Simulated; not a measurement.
**K+ with COS: structure and interaction energy**

Aim: relax the pair, then compute its interaction energy with counterpoise at many levels, up to CCSD(T).

The runs use an electronic-structure code, Gaussian basis; PBE0-D4 structure, single points in def2-TZVPPD.

Levels: PBE-D4, revPBE-D4, BLYP-D4, r2SCAN-D4, B97M-V, PBE0-D4, B3LYP-D4, HSE06-D4, wB97X-V, wB97M-V, B2PLYP, Hartree-Fock, MP2, CCSD, CCSD(T). The reference is CCSD(T) extrapolated to the basis limit. For elements past Ar these valence bases correlate outer-core shells poorly and lack relativity, so that limit is rough.

Cores are frozen in the correlated methods. The outer core shell of Li, Na, Mg and K is correlated. B3LYP uses VWN-RPA correlation. B2PLYP carries no dispersion term here.

163 further runs of the same task are left out: 163 set aside as unsound or not needed.

### Step 1. Where the work starts

The pair, from a GFN2-xTB docking trial: 4 atoms, charge 1, spin multiplicity 1.

Atoms are counted from 1 here; the program's logs count them from 0.

Bond lengths: K1–O2 2.341 Å, O2–C3 1.178 Å, C3–S4 1.525 Å. Angles: K1–O2–C3 171.2°, O2–C3–S4 169.2°.

Coordinates:

| atom | x (Å) | y (Å) | z (Å) |
| --- | --- | --- | --- |
| K1 | 0.1188 | -0.0399 | -2.7040 |
| O2 | 0.1941 | 0.0360 | -0.3656 |
| C3 | 0.0524 | 0.0636 | 0.8040 |
| S4 | -0.3653 | -0.0597 | 2.2657 |

Atoms 1 to 1 are fragment A (K+), the rest fragment B (COS).

### Step 2. A first relaxation in a small basis

The input, pre/in.yaml:

```yaml
crystal:
  periodic: [false, false, false]
  atoms:
    - {symbol: K, position_ang: [0.118800, -0.039900, -2.704000]}
    - {symbol: O, position_ang: [0.194100, 0.036000, -0.365600]}
    - {symbol: C, position_ang: [0.052400, 0.063600, 0.804000]}
    - {symbol: S, position_ang: [-0.365300, -0.059700, 2.265700]}
basis:
  gaussian: {orbitals: def2-SVP}
total_charge: 1
hamiltonian: {xc: pbe, dispersion: d4}
relax: {f_tol: 0.03, max_steps: 250}
```

Run with:

```sh
$ dft run in.yaml --threads 2 --pin off --events-out ev --progress --plain --max-ram 5222MiB
```

The program printed, shortened:

```text
Functional definition: PBE
  name "PBE"
  cite "Perdew, Burke & Ernzerhof, Phys. Rev. Lett. 77, 3865 (1996) doi:10.1103/PhysRevLett.77.3865"
  parent pbe
[...]
782 factors; their error is unknown
[...]
mean field -30218.47487882 eV, -1110.5084689786 hartree, gradient 7.1e-6 eV, S^2 0.000000; 0 other end points of the search recorded, 0 dependent functions left out
[...]
reference -30218.47494681 eV, -1110.5084714773 hartree; 24, 24 occupied and 46, 46 virtual orbitals, 782 factors
relax step   1: F+E_penalty+E_count = -30218.54785695 eV  Δ(F+E_penalty+E_count) = +0.000e0 eV  max|allowed force component| = 1.836e0 eV/Å  Δτ_max = 0.0000 Å  (27 SCF iters, accepted)
[...]
782 factors; their error is unknown
mean field -30218.70907900 eV, -1110.5170756767 hartree, gradient 3.4e-5 eV, S^2 0.000000; 1 other end points of the search recorded, 0 dependent functions left out
[...]
reference -30218.70915200 eV, -1110.5170783592 hartree; 24, 24 occupied and 46, 46 virtual orbitals, 782 factors
Total energy: -30218.78245353 eV, -1110.5197721408 hartree
Atom 0 at     0.241960    -0.008756    -2.954408 Å, force     0.002449     0.000834     0.001930 eV/Å
Atom 1 at     0.046269     0.005393    -0.320482 Å, force    -0.004356    -0.001963    -0.008170 eV/Å
Atom 2 at    -0.068551     0.003195     0.863544 Å, force     0.002042     0.000653    -0.020633 eV/Å
Atom 3 at    -0.219677     0.000167     2.411445 Å, force    -0.000136     0.000476     0.026874 eV/Å
Dipole moment:     0.156504    -0.006790    -1.949543 e Å
```

Wall time 7 s (2 threads of Arm Neoverse V1, shared host).

Along the way:

| step | energy from step 1 (eV) | largest force component (eV/Å) |
| --- | --- | --- |
| 1 | 0.0000 | 1.8362 |
| 2 | -0.1720 | 1.0110 |
| 3 | -0.1939 | 2.4391 |
| 4 | -0.2280 | 0.6003 |
| 5 | -0.2345 | 0.0269 |

Distances of close pairs at the start and the end, largest changes first:

| bond | before (Å) | after (Å) | change (Å) |
| --- | --- | --- | --- |
| K1–O2 | 2.341 | 2.641 | +0.300 |
| C3–S4 | 1.525 | 1.555 | +0.030 |
| O2–C3 | 1.178 | 1.190 | +0.011 |

### Step 3. Relaxation at PBE0-D4

The input, relax/in.yaml:

```yaml
crystal:
  periodic: [false, false, false]
  atoms:
    - {symbol: K, position_ang: [0.241960, -0.008756, -2.954408]}
    - {symbol: O, position_ang: [0.046269, 0.005393, -0.320482]}
    - {symbol: C, position_ang: [-0.068551, 0.003195, 0.863544]}
    - {symbol: S, position_ang: [-0.219677, 0.000167, 2.411445]}
basis:
  gaussian: {orbitals: def2-TZVP}
total_charge: 1
hamiltonian: {xc: pbe0, dispersion: d4}
relax: {f_tol: 0.005, max_steps: 200}
```

Run with:

```sh
$ dft run in.yaml --threads 2 --pin off --events-out ev --progress --plain --max-ram 5222MiB
```

The program printed, shortened:

```text
Functional definition: PBE0
  name "PBE0"
  cite "Adamo & Barone, J. Chem. Phys. 110, 6158 (1999) doi:10.1063/1.478522"
  cite "Perdew, Burke & Ernzerhof, Phys. Rev. Lett. 77, 3865 (1996) doi:10.1103/PhysRevLett.77.3865"
  parent pbe
[...]
956 factors; their error is unknown
[...]
mean field -30229.99274977 eV, -1110.9317429288 hartree, gradient 2.7e-5 eV, S^2 0.000000; 0 other end points of the search recorded, 0 dependent functions left out
[...]
Total energy: -30230.08697565 eV, -1110.9352056662 hartree
Atom 0 at     0.250767    -0.005758    -2.946798 Å, force     0.000319     0.000105     0.000145 eV/Å
Atom 1 at     0.028630     0.000265    -0.304356 Å, force    -0.000536    -0.000178    -0.000333 eV/Å
Atom 2 at    -0.072918     0.001778     0.860516 Å, force    -0.000187    -0.000051     0.000304 eV/Å
Atom 3 at    -0.206479     0.003714     2.390737 Å, force     0.000404     0.000124    -0.000117 eV/Å
Dipole moment:     0.163834    -0.003919    -1.930694 e Å
```

Run time: 14 s. Hardware: 2 threads of Arm Neoverse V1, shared host.

Step by step:

| step | energy from step 1 (eV) | largest force component (eV/Å) |
| --- | --- | --- |
| 1 | 0.0000 | 1.9660 |
| 2 | -0.0295 | 0.4435 |
| 3 | -0.0315 | 0.1036 |
| 4 | -0.0316 | 0.0050 |
| 5 | -0.0316 | 0.0005 |

Distances of close pairs at the start and the end, largest changes first:

| bond | before (Å) | after (Å) | change (Å) |
| --- | --- | --- | --- |
| O2–C3 | 1.190 | 1.169 | -0.020 |
| C3–S4 | 1.555 | 1.536 | -0.019 |
| K1–O2 | 2.641 | 2.652 | +0.011 |

The shortest distance between the fragments is K1–O2, 2.65 Å.

Counterpoise needs three runs a level at this geometry: the pair (ab), and each fragment in the basis of the whole pair, with ghost atoms in place of the other (a, b).

### Step 4. wB97X-V/def2-TZVPPD

The input, ab/in.yaml:

```yaml
crystal:
  periodic: [false, false, false]
  atoms:
    - {symbol: K, position_ang: [0.250767, -0.005758, -2.946798]}
    - {symbol: O, position_ang: [0.028630, 0.000265, -0.304356]}
    - {symbol: C, position_ang: [-0.072918, 0.001778, 0.860516]}
    - {symbol: S, position_ang: [-0.206479, 0.003714, 2.390737]}
basis:
  gaussian: {orbitals: "def2-TZVPPD.json"}
total_charge: 1
hamiltonian: {xc: {name: wB97X-V}}
```

The input, a/in.yaml:

```yaml
crystal:
  periodic: [false, false, false]
  atoms:
    - {symbol: K, position_ang: [0.250767, -0.005758, -2.946798]}
basis:
  gaussian:
    orbitals: "def2-TZVPPD.json"
    ghost_atoms:
      - {symbol: O, position_ang: [0.028630, 0.000265, -0.304356]}
      - {symbol: C, position_ang: [-0.072918, 0.001778, 0.860516]}
      - {symbol: S, position_ang: [-0.206479, 0.003714, 2.390737]}
total_charge: 1
hamiltonian: {xc: {name: wB97X-V}}
```

The input, b/in.yaml:

```yaml
crystal:
  periodic: [false, false, false]
  atoms:
    - {symbol: O, position_ang: [0.028630, 0.000265, -0.304356]}
    - {symbol: C, position_ang: [-0.072918, 0.001778, 0.860516]}
    - {symbol: S, position_ang: [-0.206479, 0.003714, 2.390737]}
basis:
  gaussian:
    orbitals: "def2-TZVPPD.json"
    ghost_atoms:
      - {symbol: K, position_ang: [0.250767, -0.005758, -2.946798]}
hamiltonian: {xc: {name: wB97X-V}}
```

The basis file named in the input lies beside it (Basis Set Exchange, JSON).

Each run has its own folder and the same command.

Run with:

```sh
$ dft run in.yaml --threads 2 --pin off --events-out ev --progress --plain --max-ram 5222MiB
```

ab printed, shortened:

```text
Functional definition: wB97X-V
  name "wB97X-V"
  cite "Mardirossian & Head-Gordon, Phys. Chem. Chem. Phys. 16, 9904 (2014) doi:10.1039/C3CP54374A"
  cite "Becke, J. Chem. Phys. 107, 8554 (1997) doi:10.1063/1.475007"
  cite "Vydrov & Van Voorhis, J. Chem. Phys. 133, 244103 (2010) doi:10.1063/1.3521275"
[...]
      + integral(e_c_pw_opposite_spin*poly(b97_u_opposite, cos0, cos1)) + vv10(b, c)
1047 factors; their error is unknown
274 factors; integrals over basis functions are off by at most 1.3e-4 eV
[...]
mean field -30236.86703025 eV, -1111.1843680771 hartree, gradient 2.6e-5 eV, S^2 0.000000; 0 other end points of the search recorded, 0 dependent functions left out
reference -30236.86702767 eV, -1111.1843679824 hartree; 24, 24 occupied and 140, 140 virtual orbitals, 1047 factors
Total energy: -30236.86702767 eV, -1111.1843679824 hartree
```

Output in a, shortened:

```text
Functional definition: wB97X-V
  name "wB97X-V"
  cite "Mardirossian & Head-Gordon, Phys. Chem. Chem. Phys. 16, 9904 (2014) doi:10.1039/C3CP54374A"
  cite "Becke, J. Chem. Phys. 107, 8554 (1997) doi:10.1063/1.475007"
  cite "Vydrov & Van Voorhis, J. Chem. Phys. 133, 244103 (2010) doi:10.1063/1.3521275"
[...]
      + integral(e_c_pw_opposite_spin*poly(b97_u_opposite, cos0, cos1)) + vv10(b, c)
1003 factors; their error is unknown
269 factors; integrals over basis functions are off by at most 1.3e-4 eV
[...]
mean field -16317.81086696 eV, -599.6684887512 hartree, gradient 6.9e-6 eV, S^2 0.000000; 0 other end points of the search recorded, 0 dependent functions left out
reference -16317.81086577 eV, -599.6684887075 hartree; 9, 9 occupied and 155, 155 virtual orbitals, 1003 factors
Total energy: -16317.81086577 eV, -599.6684887075 hartree
```

Output in b, shortened:

```text
Functional definition: wB97X-V
  name "wB97X-V"
  cite "Mardirossian & Head-Gordon, Phys. Chem. Chem. Phys. 16, 9904 (2014) doi:10.1039/C3CP54374A"
  cite "Becke, J. Chem. Phys. 107, 8554 (1997) doi:10.1063/1.475007"
  cite "Vydrov & Van Voorhis, J. Chem. Phys. 133, 244103 (2010) doi:10.1063/1.3521275"
[...]
      + integral(e_c_pw_opposite_spin*poly(b97_u_opposite, cos0, cos1)) + vv10(b, c)
955 factors; their error is unknown
232 factors; integrals over basis functions are off by at most 1.3e-4 eV
[...]
mean field -13918.56141564 eV, -511.4976976849 hartree, gradient 4.1e-5 eV, S^2 0.000000; 0 other end points of the search recorded, 0 dependent functions left out
reference -13918.56141332 eV, -511.4976975998 hartree; 15, 15 occupied and 149, 149 virtual orbitals, 955 factors
Total energy: -13918.56141332 eV, -511.4976975998 hartree
```

Times: 9 s (ab), 6 s (a), 7.5 s (b) on 2 threads of Arm Neoverse V1, shared host; peak memory 0.48 GiB.

E(ab) − E(a) − E(b) = -495 meV.

### Step 5. wB97M-V/def2-TZVPPD

Each input of step 4 (ab, a, b) changes in the same lines:

```diff
-hamiltonian: {xc: {name: wB97X-V}}
+hamiltonian: {xc: {name: wB97M-V}}
```

The same command starts each run, in its folder.

Run with:

```sh
$ dft run in.yaml --threads 2 --pin off --events-out ev --progress --plain --max-ram 5222MiB
```

Output in ab, shortened:

```text
Functional definition: wB97M-V
  name "wB97M-V"
  cite "Mardirossian & Head-Gordon, J. Chem. Phys. 144, 214110 (2016) doi:10.1063/1.4952647"
  cite "Becke, J. Chem. Phys. 107, 8554 (1997) doi:10.1063/1.475007"
  cite "Vydrov & Van Voorhis, J. Chem. Phys. 133, 244103 (2010) doi:10.1063/1.3521275"
  # Of w^i u^j: cxij and so on, Table III.
[...]
  gx(w, u) = 1 - cx + cx01*u + cx10*w
[...]
      + integral(e_c_pw_mod_opposite_spin*gos(b97_w_opposite, b97_u_opposite)) + vv10(b, c)
1023 factors; their error is unknown
274 factors; integrals over basis functions are off by at most 1.3e-4 eV
[...]
mean field -30239.89630817 eV, -1111.2956919873 hartree, gradient 2.4e-5 eV, S^2 0.000000; 0 other end points of the search recorded, 0 dependent functions left out
reference -30239.89637848 eV, -1111.2956945711 hartree; 24, 24 occupied and 140, 140 virtual orbitals, 1023 factors
Total energy: -30239.89637848 eV, -1111.2956945711 hartree
```

Log of a, shortened:

```text
Functional definition: wB97M-V
  name "wB97M-V"
  cite "Mardirossian & Head-Gordon, J. Chem. Phys. 144, 214110 (2016) doi:10.1063/1.4952647"
  cite "Becke, J. Chem. Phys. 107, 8554 (1997) doi:10.1063/1.475007"
  cite "Vydrov & Van Voorhis, J. Chem. Phys. 133, 244103 (2010) doi:10.1063/1.3521275"
  # Of w^i u^j: cxij and so on, Table III.
[...]
  gx(w, u) = 1 - cx + cx01*u + cx10*w
[...]
      + integral(e_c_pw_mod_opposite_spin*gos(b97_w_opposite, b97_u_opposite)) + vv10(b, c)
1000 factors; their error is unknown
269 factors; integrals over basis functions are off by at most 1.3e-4 eV
[...]
mean field -16319.33734718 eV, -599.7245858648 hartree, gradient 4.4e-6 eV, S^2 0.000000; 0 other end points of the search recorded, 0 dependent functions left out
reference -16319.33737952 eV, -599.7245870532 hartree; 9, 9 occupied and 155, 155 virtual orbitals, 1000 factors
Total energy: -16319.33737952 eV, -599.7245870532 hartree
```

Log of b, shortened:

```text
Functional definition: wB97M-V
  name "wB97M-V"
  cite "Mardirossian & Head-Gordon, J. Chem. Phys. 144, 214110 (2016) doi:10.1063/1.4952647"
  cite "Becke, J. Chem. Phys. 107, 8554 (1997) doi:10.1063/1.475007"
  cite "Vydrov & Van Voorhis, J. Chem. Phys. 133, 244103 (2010) doi:10.1063/1.3521275"
  # Of w^i u^j: cxij and so on, Table III.
[...]
  gx(w, u) = 1 - cx + cx01*u + cx10*w
[...]
      + integral(e_c_pw_mod_opposite_spin*gos(b97_w_opposite, b97_u_opposite)) + vv10(b, c)
934 factors; their error is unknown
232 factors; integrals over basis functions are off by at most 1.3e-4 eV
[...]
mean field -13920.05066368 eV, -511.5524265412 hartree, gradient 6.3e-5 eV, S^2 0.000000; 0 other end points of the search recorded, 0 dependent functions left out
reference -13920.05072568 eV, -511.5524288196 hartree; 15, 15 occupied and 149, 149 virtual orbitals, 934 factors
Total energy: -13920.05072568 eV, -511.5524288196 hartree
```

They took 10 s (ab), 6 s (a), 8 s (b) on 2 threads of Arm Neoverse V1, shared host; peak memory 0.49 GiB.

Interaction energy, ab − a − b: -508 meV.

### Step 6. B2PLYP/def2-TZVPPD

The same edit goes into each in.yaml of step 5 (ab, a, b):

```diff
-hamiltonian: {xc: {name: wB97M-V}}
+hamiltonian: {xc: {name: B2PLYP}}
```

The same command starts each run, in its folder.

Run with:

```sh
$ dft run in.yaml --threads 2 --pin off --events-out ev --progress --plain --max-ram 5222MiB
```

Log of ab, shortened:

```text
Functional definition: B2PLYP
  name "B2PLYP"
  cite "Grimme, J. Chem. Phys. 124, 034108 (2006) doi:10.1063/1.2148954"
  cite "Becke, Phys. Rev. A 38, 3098 (1988) doi:10.1103/PhysRevA.38.3098"
  cite "Lee, Yang & Parr, Phys. Rev. B 37, 785 (1988) doi:10.1103/PhysRevB.37.785"
[...]
1118 factors; integrals over basis functions are off by at most 1.2e-3 eV
[...]
mean field -30226.15770587 eV, -1110.7908076653 hartree, gradient 2.9e-6 eV, S^2 0.000000; 0 other end points of the search recorded, 0 dependent functions left out
12 core orbitals not correlated: weight in the atoms' cores, before any rotation towards them, 1.000 or more for the frozen orbitals, at most 0.000 for the correlated occupied ones
reference -30226.15786913 eV, -1110.7908136648 hartree; 12, 12 occupied and 140, 140 virtual orbitals, 1118 factors
second order -23.45975315 eV of doubles, -0.00000000 eV of singles
Total energy: -30232.49200248 eV, -1111.0235887719 hartree
```

a printed, shortened:

```text
Functional definition: B2PLYP
  name "B2PLYP"
  cite "Grimme, J. Chem. Phys. 124, 034108 (2006) doi:10.1063/1.2148954"
  cite "Becke, Phys. Rev. A 38, 3098 (1988) doi:10.1103/PhysRevA.38.3098"
  cite "Lee, Yang & Parr, Phys. Rev. B 37, 785 (1988) doi:10.1103/PhysRevB.37.785"
[...]
1122 factors; integrals over basis functions are off by at most 1.2e-3 eV
[...]
mean field -16314.67696770 eV, -599.5533200777 hartree, gradient 3.4e-6 eV, S^2 0.000000; 0 other end points of the search recorded, 0 dependent functions left out
5 core orbitals not correlated: weight in the atoms' cores, before any rotation towards them, 1.000 or more for the frozen orbitals, at most 0.000 for the correlated occupied ones
reference -16314.67704398 eV, -599.5533228811 hartree; 4, 4 occupied and 155, 155 virtual orbitals, 1122 factors
second order -4.86463981 eV of doubles, -0.00000000 eV of singles
Total energy: -16315.99049673 eV, -599.6015913793 hartree
```

Output in b, shortened:

```text
Functional definition: B2PLYP
  name "B2PLYP"
  cite "Grimme, J. Chem. Phys. 124, 034108 (2006) doi:10.1063/1.2148954"
  cite "Becke, Phys. Rev. A 38, 3098 (1988) doi:10.1103/PhysRevA.38.3098"
  cite "Lee, Yang & Parr, Phys. Rev. B 37, 785 (1988) doi:10.1103/PhysRevB.37.785"
[...]
984 factors; integrals over basis functions are off by at most 1.2e-3 eV
[...]
mean field -13910.97897795 eV, -511.2190482396 hartree, gradient 2.8e-6 eV, S^2 0.000000; 0 other end points of the search recorded, 0 dependent functions left out
7 core orbitals not correlated: weight in the atoms' cores, before any rotation towards them, 1.000 or more for the frozen orbitals, at most 0.000 for the correlated occupied ones
reference -13910.97911944 eV, -511.2190534389 hartree; 8, 8 occupied and 149, 149 virtual orbitals, 984 factors
second order -18.63560148 eV of doubles, -0.00000000 eV of singles
Total energy: -13916.01073184 eV, -511.4039617841 hartree
```

They took 5 s (ab), 3 s (a), 4 s (b) on 2 threads of Arm Neoverse V1, shared host.

Interaction energy, ab − a − b: -491 meV.

[end of part 1 of 3]
